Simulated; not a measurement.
# Cl₂GeH₄Si: single points with varied inputs

Aim: run Cl₂GeH₄Si under a spread of inputs, and see what each costs and gives.

Method: the settings change from run to run; program: unnamed code, Gaussian basis.

## Step 1: The geometry

The structure was relaxed beforehand with PBE0-D4 in a triple-zeta def2 set.

SMILES `Cl[SiH2][GeH2][Cl]`, 8 atoms, charge 0, spin multiplicity 1.

Atoms are counted from 1 here; the program's logs count them from 0.

Bond lengths: Cl1–Si2 2.053 Å, Si2–Ge3 2.384 Å, Si2–H5 1.484 Å, Si2–H6 1.482 Å, Ge3–Cl4 2.162 Å, Ge3–H7 1.535 Å, Ge3–H8 1.538 Å. Angles: Cl1–Si2–Ge3 108.5°, Cl1–Si2–H5 108.5°, Cl1–Si2–H6 108.9°, Ge3–Si2–H5 110.7°, Ge3–Si2–H6 110.2°, H5–Si2–H6 110.0°, Si2–Ge3–Cl4 106.3°, Si2–Ge3–H7 113.3°, Si2–Ge3–H8 113.2°, Cl4–Ge3–H7 106.7°, Cl4–Ge3–H8 106.6°, H7–Ge3–H8 110.4°.

As a file:

```mol
Cl2GeH4Si
  3D, bonds by distance, orders not assigned

  8  7  0  0  0  0  0  0  0  0999 V2000
   -2.4807    0.7661    0.0096 Cl  0  0
   -0.7298    0.2188    0.9315 Si  0  0
    0.9363   -0.1101   -0.7409 Ge  0  0
    0.2568   -1.7657   -1.9547 Cl  0  0
   -0.3300    1.3024    1.8640 H   0  0
   -0.9563   -1.0390    1.6817 H   0  0
    1.0951    1.0917   -1.6833 H   0  0
    2.3009   -0.5213   -0.1635 H   0  0
  1  2  8  0
  2  3  8  0
  3  4  8  0
  2  5  8  0
  2  6  8  0
  3  7  8  0
  3  8  8  0
M  END
```

## Step 2: r2SCAN0/def2-SVPD

Options: D3(BJ) dispersion, relativity set to scalar, the search for lower states set to light.

in.yaml

```yaml
crystal:
  periodic: [false, false, false]
  atoms:
    - {symbol: Cl, position_ang: [-2.480731, 0.766077, 0.009588]}
    - {symbol: Si, position_ang: [-0.729831, 0.218756, 0.931515]}
    - {symbol: Ge, position_ang: [0.936283, -0.110117, -0.740944]}
    - {symbol: Cl, position_ang: [0.256819, -1.765665, -1.954747]}
    - {symbol: H, position_ang: [-0.330021, 1.302373, 1.863975]}
    - {symbol: H, position_ang: [-0.956271, -1.038952, 1.681673]}
    - {symbol: H, position_ang: [1.095086, 1.091689, -1.683337]}
    - {symbol: H, position_ang: [2.300866, -0.521261, -0.163523]}
basis:
  gaussian: {orbitals: def2-SVPD}
hamiltonian: {xc: {name: r2SCAN0}, dispersion: d3bj, pseudopotentials: {relativity: scalar}}
scf: {lower_state_search: light}
```

The run is started by

```
dft run in.yaml --threads 4 --pin off --events-out ev --progress --plain --max-ram 10444MiB
```

What it wrote:

```text
Warning: the engine holds no damping parameters fitted to this dispersion correction and functional, so the run takes those fitted to r2scan0 beside the three-body term, which d3bj leaves out (hamiltonian.dispersion, under Limitations)
Functional definition: r2SCAN0
  name "r2SCAN0"
  cite "Bursch, Neugebauer, Ehlert & Grimme, J. Chem. Phys. 156, 134105 (2022) doi:10.1063/5.0086040"
  cite "Furness, Kaplan, Ning, Perdew & Sun, J. Phys. Chem. Lett. 11, 8208 (2020) doi:10.1021/acs.jpclett.0c02405"
  cite "Furness, Kaplan, Ning, Perdew & Sun, J. Phys. Chem. Lett. 11, 9248 (2020) doi:10.1021/acs.jpclett.0c03077"
  parent r2scan
  parameter a = 0.25
  parameter k0 = 0.174
  parameter k1 = 0.065
  parameter a1 = 4.9479
  exchange = (1 - a)*r2scan_x(k0 = k0, k1 = k1, a1 = a1) + a*exact_x
  correlation = r2scan_c
1517 factors; their error is unknown
mean field evaluation 1: about -90036.5579 eV, gradient 1.7e1 eV
mean field evaluation 2: about -90036.5442 eV, gradient 1.7e1 eV
mean field evaluation 4: about -90037.0976 eV, gradient 4.1e-1 eV
mean field evaluation 8: about -90037.5001 eV, gradient 1.8e-2 eV
mean field -90037.50012181 eV, -3308.8170998671 hartree, gradient 3.5e-5 eV, S^2 0.000000; 0 other end points of the search recorded, 0 dependent functions left out
reference -90037.50013681 eV, -3308.8171004181 hartree; 42, 42 occupied and 106, 106 virtual orbitals, 1517 factors
Total energy: -90037.58240403 eV, -3308.8201236829 hartree
Relativity: scalar
```

It took 2.9 s on 4 threads of Arm Neoverse V2, shared host; peak memory 0.42 GiB.

## Step 3: r2SCAN0/def2-SVP

Set apart from the defaults: D3(BJ) dispersion, relativity set to scalar.

Edit in.yaml of step 2 so:

```diff
@@ -12,4 +12,3 @@
 basis:
-  gaussian: {orbitals: def2-SVPD}
+  gaussian: {orbitals: def2-SVP}
 hamiltonian: {xc: {name: r2SCAN0}, dispersion: d3bj, pseudopotentials: {relativity: scalar}}
-scf: {lower_state_search: light}
```

Launched as before.

What it wrote (excerpt; [...] marks lines left out):

```text
Warning: the engine holds no damping parameters fitted to this dispersion correction and functional, so the run takes those fitted to r2scan0 beside the three-body term, which d3bj leaves out (hamiltonian.dispersion, under Limitations)
Functional definition: r2SCAN0
  name "r2SCAN0"
  cite "Bursch, Neugebauer, Ehlert & Grimme, J. Chem. Phys. 156, 134105 (2022) doi:10.1063/5.0086040"
  cite "Furness, Kaplan, Ning, Perdew & Sun, J. Phys. Chem. Lett. 11, 8208 (2020) doi:10.1021/acs.jpclett.0c02405"
  cite "Furness, Kaplan, Ning, Perdew & Sun, J. Phys. Chem. Lett. 11, 9248 (2020) doi:10.1021/acs.jpclett.0c03077"
  parent r2scan
[...]
1001 factors; integrals over basis functions are off by at most 1.3e-3 eV
[...]
mean field -90037.01876231 eV, -3308.7994102316 hartree, gradient 7.1e-5 eV, S^2 0.000000; 0 other end points of the search recorded, 0 dependent functions left out
reference -90037.01876965 eV, -3308.7994105012 hartree; 42, 42 occupied and 64, 64 virtual orbitals, 1001 factors
Total energy: -90037.10103687 eV, -3308.8024337661 hartree
Relativity: scalar
```

It took 2 s on 4 threads of Arm Neoverse V2, shared host; peak memory 0.26 GiB.

## Step 4: r2SCAN50/def2-TZVPD

Options: atoms shaken by 0.08 Å, the search for lower states set to light.

in.yaml

```yaml
crystal:
  periodic: [false, false, false]
  atoms:
    - {symbol: Cl, position_ang: [-2.548022, 0.570271, 0.039326]}
    - {symbol: Si, position_ang: [-0.743355, 0.210677, 1.087763]}
    - {symbol: Ge, position_ang: [0.835343, -0.190202, -0.863343]}
    - {symbol: Cl, position_ang: [0.238297, -1.709310, -1.861506]}
    - {symbol: H, position_ang: [-0.374526, 1.348781, 1.931230]}
    - {symbol: H, position_ang: [-0.909312, -1.038991, 1.784975]}
    - {symbol: H, position_ang: [1.260756, 1.181720, -1.655821]}
    - {symbol: H, position_ang: [2.310028, -0.429164, -0.229627]}
basis:
  gaussian: {orbitals: def2-TZVPD}
hamiltonian: {xc: {name: r2SCAN50}}
scf: {lower_state_search: light}
output: {forces: true}
```

Launched as before.

What it wrote (excerpt; [...] marks lines left out):

```text
Functional definition: r2SCAN50
  name "r2SCAN50"
  cite "Bursch, Neugebauer, Ehlert & Grimme, J. Chem. Phys. 156, 134105 (2022) doi:10.1063/5.0086040"
  cite "Furness, Kaplan, Ning, Perdew & Sun, J. Phys. Chem. Lett. 11, 8208 (2020) doi:10.1021/acs.jpclett.0c02405"
  cite "Furness, Kaplan, Ning, Perdew & Sun, J. Phys. Chem. Lett. 11, 9248 (2020) doi:10.1021/acs.jpclett.0c03077"
  parent r2scan
[...]
1633 factors; their error is unknown
[...]
mean field -89504.79293305 eV, -3289.2404717619 hartree, gradient 2.9e-5 eV, S^2 0.000000; 0 other end points of the search recorded, 0 dependent functions left out
[...]
reference -89504.79294890 eV, -3289.2404723442 hartree; 42, 42 occupied and 183, 183 virtual orbitals, 1633 factors
Total energy: -89504.79294890 eV, -3289.2404723442 hartree
Atom 0 at    -2.548022     0.570271     0.039326 Å, force     0.738823    -0.049752     0.758823 eV/Å
Atom 1 at    -0.743355     0.210677     1.087763 Å, force     0.037891     0.203773    -2.611233 eV/Å
Atom 2 at     0.835343    -0.190202    -0.863343 Å, force     3.437540     6.496051     4.738748 eV/Å
Atom 3 at     0.238297    -1.709310    -1.861506 Å, force    -1.931065    -4.736407    -3.433724 eV/Å
Atom 4 at    -0.374526     1.348781     1.931230 Å, force    -0.097635     0.028333     0.097858 eV/Å
Atom 5 at    -0.909312    -1.038991     1.784975 Å, force    -0.078530    -0.375367     0.481849 eV/Å
Atom 6 at     1.260756     1.181720    -1.655821 Å, force    -0.952463    -1.345052     0.369462 eV/Å
Atom 7 at     2.310028    -0.429164    -0.229627 Å, force    -1.154561    -0.221579    -0.401783 eV/Å
Dipole moment:     0.208086     0.007247     0.245886 e Å
```

Run time: 6.5 s. Hardware: 4 threads of Arm Neoverse V2, shared host; peak memory 0.87 GiB.

Largest force 8.745 eV/Å, dipole 1.55 D.

## Step 5: revPBE0/def2-TZVPD

Options: atoms shaken by 0.03 Å, D4 dispersion.

in.yaml

```yaml
crystal:
  periodic: [false, false, false]
  atoms:
    - {symbol: Cl, position_ang: [-2.494841, 0.815779, 0.003037]}
    - {symbol: Si, position_ang: [-0.740961, 0.290352, 0.909809]}
    - {symbol: Ge, position_ang: [0.934132, -0.120661, -0.768462]}
    - {symbol: Cl, position_ang: [0.245407, -1.765111, -1.981838]}
    - {symbol: H, position_ang: [-0.316852, 1.263820, 1.819684]}
    - {symbol: H, position_ang: [-0.966493, -1.020549, 1.678395]}
    - {symbol: H, position_ang: [1.096824, 1.154911, -1.631153]}
    - {symbol: H, position_ang: [2.326762, -0.522706, -0.220184]}
basis:
  gaussian: {orbitals: def2-TZVPD}
hamiltonian: {xc: {name: revPBE0}, dispersion: d4}
```

Launched as before.

What it wrote (excerpt; [...] marks lines left out):

```text
Functional definition: revPBE0
  name "revPBE0"
  cite "Zhang & Yang, Phys. Rev. Lett. 80, 890 (1998) doi:10.1103/PhysRevLett.80.890"
  cite "Adamo & Barone, J. Chem. Phys. 110, 6158 (1999) doi:10.1063/1.478522"
  cite "Perdew, Burke & Ernzerhof, Phys. Rev. Lett. 77, 3865 (1996) doi:10.1103/PhysRevLett.77.3865"
[...]
1542 factors; their error is unknown
[...]
mean field -89500.47720326 eV, -3289.0818716174 hartree, gradient 3.7e-5 eV, S^2 0.000000; 0 other end points of the search recorded, 0 dependent functions left out
reference -89500.47727150 eV, -3289.0818741251 hartree; 42, 42 occupied and 183, 183 virtual orbitals, 1542 factors
Total energy: -89500.99729051 eV, -3289.1009844713 hartree
```

It took 2.7 s on 4 threads of Arm Neoverse V2, shared host; peak memory 0.65 GiB.

## Step 6: B2GP-PLYP/6-31G

Options: atoms shaken by 0.15 Å, relativity set to scalar.

in.yaml

```yaml
crystal:
  periodic: [false, false, false]
  atoms:
    - {symbol: Cl, position_ang: [-2.347774, 0.733275, -0.029080]}
    - {symbol: Si, position_ang: [-0.733681, 0.052983, 1.072191]}
    - {symbol: Ge, position_ang: [1.053094, -0.135798, -0.622646]}
    - {symbol: Cl, position_ang: [0.186426, -2.066171, -1.940486]}
    - {symbol: H, position_ang: [-0.343322, 1.385810, 1.983106]}
    - {symbol: H, position_ang: [-0.966673, -0.786931, 1.416181]}
    - {symbol: H, position_ang: [1.119719, 1.093702, -1.848379]}
    - {symbol: H, position_ang: [1.943825, -0.451605, -0.110958]}
basis:
  gaussian: {orbitals: 6-31G}
hamiltonian: {xc: {name: B2GP-PLYP}, pseudopotentials: {relativity: scalar}}
output: {forces: true}
```

Same command.

What it wrote (excerpt; [...] marks lines left out):

```text
Functional definition: B2GP-PLYP
  name "B2GP-PLYP"
  cite "Karton, Tarnopolsky, Lamère, Schatz & Martin, J. Phys. Chem. A 112, 12868 (2008) doi:10.1021/jp801805p"
  cite "Becke, Phys. Rev. A 38, 3098 (1988) doi:10.1103/PhysRevA.38.3098"
  cite "Lee, Yang & Parr, Phys. Rev. B 37, 785 (1988) doi:10.1103/PhysRevB.37.785"
[...]
804 factors; integrals over basis functions are off by at most 6.0e-4 eV
[...]
mean field -90002.68315964 eV, -3307.5376001070 hartree, gradient 4.6e-6 eV, S^2 0.000000; 0 other end points of the search recorded, 0 dependent functions left out
24 core orbitals not correlated: weight in the atoms' cores, before any rotation towards them, 1.000 or more for the frozen orbitals, at most 0.000 for the correlated occupied ones
reference -90002.68329406 eV, -3307.5376050469 hartree; 18, 18 occupied and 34, 34 virtual orbitals, 804 factors
second order -10.88773368 eV of doubles, -0.00000000 eV of singles
[...]
Total energy: -90006.60287819 eV, -3307.6816471067 hartree
Relativity: scalar
Atom 0 at    -2.347774     0.733275    -0.029080 Å, force    -2.149284     0.812406    -1.189315 eV/Å
Atom 1 at    -0.733681     0.052983     1.072191 Å, force    11.818940    36.059416   -13.745659 eV/Å
Atom 2 at     1.053094    -0.135798    -0.622646 Å, force   -20.184984     6.900362   -12.405518 eV/Å
Atom 3 at     0.186426    -2.066171    -1.940486 Å, force     0.735704     1.298541     0.982195 eV/Å
Atom 4 at    -0.343322     1.385810     1.983106 Å, force    -0.393575    -2.006887    -0.705957 eV/Å
Atom 5 at    -0.966673    -0.786931     1.416181 Å, force    -9.324353   -34.595726    14.955054 eV/Å
Atom 6 at     1.119719     1.093702    -1.848379 Å, force    -0.041217    -1.671998     1.846996 eV/Å
Atom 7 at     1.943825    -0.451605    -0.110958 Å, force    19.538769    -6.796114    10.262204 eV/Å
Dipole moment:     0.763728     0.362072     0.908095 e Å
```

It took 2.5 s on 4 threads of Arm Neoverse V2, shared host.

Largest force 40.360 eV/Å, dipole 5.96 D.

(Continued in part 2 of 2.)
